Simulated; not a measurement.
**Ge2Mo: energies, forces and stress near the listed structure**

A set of self-consistent runs on Ge2Mo under random distortions, further strains and shifts, to map its energy surface near the listed cell.

Computed with an electronic-structure code (DFT PBE, scalar-relativistic, plane waves, PAW, unless a step's input says otherwise).

### Step 1. The starting structure

Symmetry: I4/mmm, No. 139, tetragonal system. The conventional cell has a = 3.320 Å, b = 3.320 Å, c = 8.186 Å, α = 90.00°, β = 90.00°, γ = 90.00°. Ge (site symmetry 4mm) is surrounded by 5 Ge at 2.65 to 2.76 Å and 5 Mo at 2.70 to 2.77 Å. Around Mo (site symmetry 4/mmm) lie 10 Ge at 2.70 to 2.77 Å.

Structure file:

```xyz
3
Lattice="-1.6601 1.6601 4.0932 1.6601 -1.6601 4.0932 1.6601 1.6601 -4.0932" Properties=species:S:1:pos:R:3 pbc="T T T"
Ge    0.0000    0.0000    5.4167
Ge    0.0000    0.0000    2.7697
Mo    0.0000    0.0000    0.0000
```

The structure comes from the Materials Project (structure only).

### Step 2. A random distortion, cell strained

Against the listed cell: strain xx, yy, zz, yz, xz, xy = -5.0, -3.0, +0.5, -0.9, +0.1, -0.3 %; atoms moved by 0.25 Å root mean square, at most 0.27 Å.

Contents of input.yaml:

```yaml
crystal:
  lattice:
    - [-1.5778107064, 1.5798654872, 4.0983790447]
    - [1.5868975875, -1.6503502132, 4.13065132]
    - [1.5684477624, 1.6409872692, -4.1269659058]
  atoms:
    - { symbol: Ge, position: [0.6829881239, 0.6266239294, 0.0312210773] }
    - { symbol: Ge, position: [0.374408073, 0.4183543144, 0.0704326541] }
    - { symbol: Mo, position: [-0.057393185, -0.0449752319, -0.1016477076] }
basis:
  ecutwfc: 420
kpoints:
  mp_grid: { grid: [12, 12, 16] }
hamiltonian:
  xc: pbe
scf:
  occupations: { method: gaussian, width: 0.1 }
output:
  forces: true
  stress: true
  eigenvalues: true
```

Command:

```bash
$ dft run input.yaml --threads 1 --pin off --max-ram 1331MiB --backend cpu --events-out ev --progress --plain --runs-dir out
```

The program printed, shortened:

```text
Warning: RAYON_NUM_THREADS=1 ignored (pool sized by the plan → 1); use --threads N
[...]
Pseudopotentials: kind: paw
Pseudopotential: Ge, paw, valence charge 14, recommended cutoff 420 eV (normal), Ge.paw
Pseudopotential: Mo, paw, valence charge 14, recommended cutoff 420 eV (normal), Mo.paw
Functional definition: PBE
[...]
Crystal: 3 atoms, lattice volume = 41.812 Å³
Basis set: ecut = 420 eV, 807 PW (Γ), FFT grids on a1+a3, a2+a3, −a1, exchange–correlation on 48×48×64 points (8 copies of the dense FFT grid, shifted against one another)
Bands: 26, of which v1, the nominal top of the filled ones, is band 21 counted from 1 (20 counted from 0)
Symmetry: 1 space group operations
Space group: P1 (ITA 1), of the structure as read, at distance tolerance 3.5e-5 Å
k-points: 1156 of 2304 (time reversal used)
[...]
SCF iter   1: F=—  HF=-13543.778977 eV  |F-HF|=—  |Δ(HF+E_count)|=         —  Δρ=6.80e-3  dr2=9.64e-3  ethr=1.77e-3  ⟨swp⟩=5.1  Hψ=123146  notcnv=0
[...]
SCF iter   6: F=-13543.778424 eV  HF=-13543.778424 eV  |F-HF|=7.42e-10  |Δ(HF+E_count)|=   1.47e-8  Δρ=7.02e-6  dr2=7.15e-9  ethr=2.38e-10  ⟨swp⟩=6.9  Hψ=109193  notcnv=0
[...]
SCF converged after 6 iterations
Free energy (F): -13543.778424 eV
[...]
E sigma→0 (E₀):  -13543.778370 eV
Entropy (-TS):   -0.000109 eV (-0.036 meV/atom)
Fermi energy:    18.502188 eV
[...]
--- Forces (eV/Å), atoms counted from 1 ---
  atom   1  Ge    -1.17689823    -3.00625680     6.13855230
  atom   2  Ge    -3.81746968    -3.19863525    -7.10760245
  atom   3  Mo     4.99436491     6.20489275     0.96904896
[...]
--- Stress (GPa, compression-positive) ---
       50.913936      18.309348       5.744061
       18.309348      44.797090       5.285271
        5.744060       5.285271      50.909560
  P = ⅓ Tr σ = 48.8735 GPa (488.735 kbar)
--- Band table (eV; the first three rows and the last of 1156) ---
  k-point 0: bands = ["-42.0757", "-16.4373", "-16.3031", "-16.1671", "-6.4866", "-6.2982", "-6.2834", "-6.2524", "-6.2301", "-6.2103", "-6.2060", "-6.1770", "-6.1536", "-6.1092", "4.5088", "11.5453", "13.3345", "14.6193", "16.4692", "16.8166", "18.3253", "21.7024", "22.0563", "22.2378", [...]
[...]
```

It took 2.7 min on 1 thread of an x86-64 CPU, shared host; peak memory 1.2 GiB.

### Step 3. A change within a subgroup

The change: strain xx, yy, zz, yz, xz, xy = +3.5, +3.5, -5.5, +0.0, +0.0, -0.3 %; atoms moved by 0.10 Å root mean square, at most 0.11 Å.

Contents of input.yaml:

```yaml
crystal:
  lattice:
    - [-1.7228481108, 1.7228481108, 3.8690875301]
    - [1.7228481108, -1.7228481108, 3.8690875301]
    - [1.7143816188, 1.7143816188, -3.8690875301]
  atoms:
    - { symbol: Ge, position: [0.6639288646, 0.640552452, 0.0] }
    - { symbol: Ge, position: [0.359447548, 0.3360711354, 0.0] }
    - { symbol: Mo, position: [-0.0233764126, 0.0233764126, 0.0] }
basis:
  ecutwfc: 420
kpoints:
  mp_grid: { grid: [16, 16, 16] }
hamiltonian:
  xc: pbe
scf:
  occupations: { method: gaussian, width: 0.1 }
output:
  forces: true
  stress: true
  eigenvalues: true
```

Command:

```bash
$ dft run input.yaml --threads 1 --pin off --max-ram 1331MiB --backend cpu --events-out ev --progress --plain --runs-dir out
```

The program printed, shortened:

```text
Warning: RAYON_NUM_THREADS=1 ignored (pool sized by the plan → 1); use --threads N
[...]
Pseudopotentials: kind: paw
Pseudopotential: Ge, paw, valence charge 14, recommended cutoff 420 eV (normal), Ge.paw
Pseudopotential: Mo, paw, valence charge 14, recommended cutoff 420 eV (normal), Mo.paw
Functional definition: PBE
[...]
Crystal: 3 atoms, lattice volume = 45.711 Å³
Basis set: ecut = 420 eV, 893 PW (Γ), exchange–correlation on 64×64×64 points (8 copies of the dense FFT grid, shifted against one another)
Bands: 26, of which v1, the nominal top of the filled ones, is band 21 counted from 1 (20 counted from 0)
Symmetry: 4 space group operations
Space group: Fmm2 (ITA 42), of the structure as read, at distance tolerance 3.6e-5 Å
k-points: 621 of 4096 (time reversal used)
[...]
SCF iter   1: F=—  HF=-13545.827404 eV  |F-HF|=—  |Δ(HF+E_count)|=         —  Δρ=4.77e-3  dr2=6.00e-3  ethr=1.77e-3  ⟨swp⟩=5.3  Hψ=63711  notcnv=0
[...]
SCF iter   7: F=-13545.828009 eV  HF=-13545.828009 eV  |F-HF|=4.33e-9  |Δ(HF+E_count)|=   5.84e-8  Δρ=7.54e-6  dr2=2.61e-8  ethr=2.38e-10  ⟨swp⟩=6.8  Hψ=58017  notcnv=0
[...]
SCF converged after 7 iterations
Free energy (F): -13545.828009 eV
[...]
E sigma→0 (E₀):  -13545.826968 eV
Entropy (-TS):   -0.002080 eV (-0.693 meV/atom)
Fermi energy:    16.570497 eV
[...]
--- Forces (eV/Å), atoms counted from 1 ---
  atom   1  Ge     0.44785578    -0.44785578     2.67124624
  atom   2  Ge     0.44785578    -0.44785578    -2.67124624
  atom   3  Mo    -0.89572664     0.89572664    -0.00000000
[...]
--- Stress (GPa, compression-positive) ---
       -2.606286      -1.637123       0.000000
       -1.637123      -2.606286       0.000000
        0.000000       0.000000      30.277036
  P = ⅓ Tr σ = 8.3548 GPa (83.548 kbar)
--- Band table (eV; the first three rows and the last of 621) ---
[... band rows left out ...]
[...]
```

Run time: 1.8 min. Hardware: 1 thread of an x86-64 CPU, shared host; peak memory 0.93 GiB.

### Step 4. Summary of results

| step | case | energy (meV/atom) | pressure (GPa) | largest force (eV/Å) | gap on the mesh (eV) |
| --- | --- | --- | --- | --- | --- |
| 2 | a random distortion, cell strained | +0.0 | 48.9 | 8.68 | 0.22 |
| 3 | a change within a subgroup | -682.9* | 8.4 | 2.75 | 0.00 |

Energies are counted from step 2, with the smearing taken to zero; a star marks another k mesh, which can shift energies by itself, so starred rows don't rank against the others. A gap of 0.00 means none on the mesh at this level.

**Reading.** Among the distorted cells of the listed formula and level the largest force, 8.68 eV/Å, acts on Ge2 in step 2. Among the distorted cells of the listed formula and level the gap runs from none (metal) to 0.22 eV.
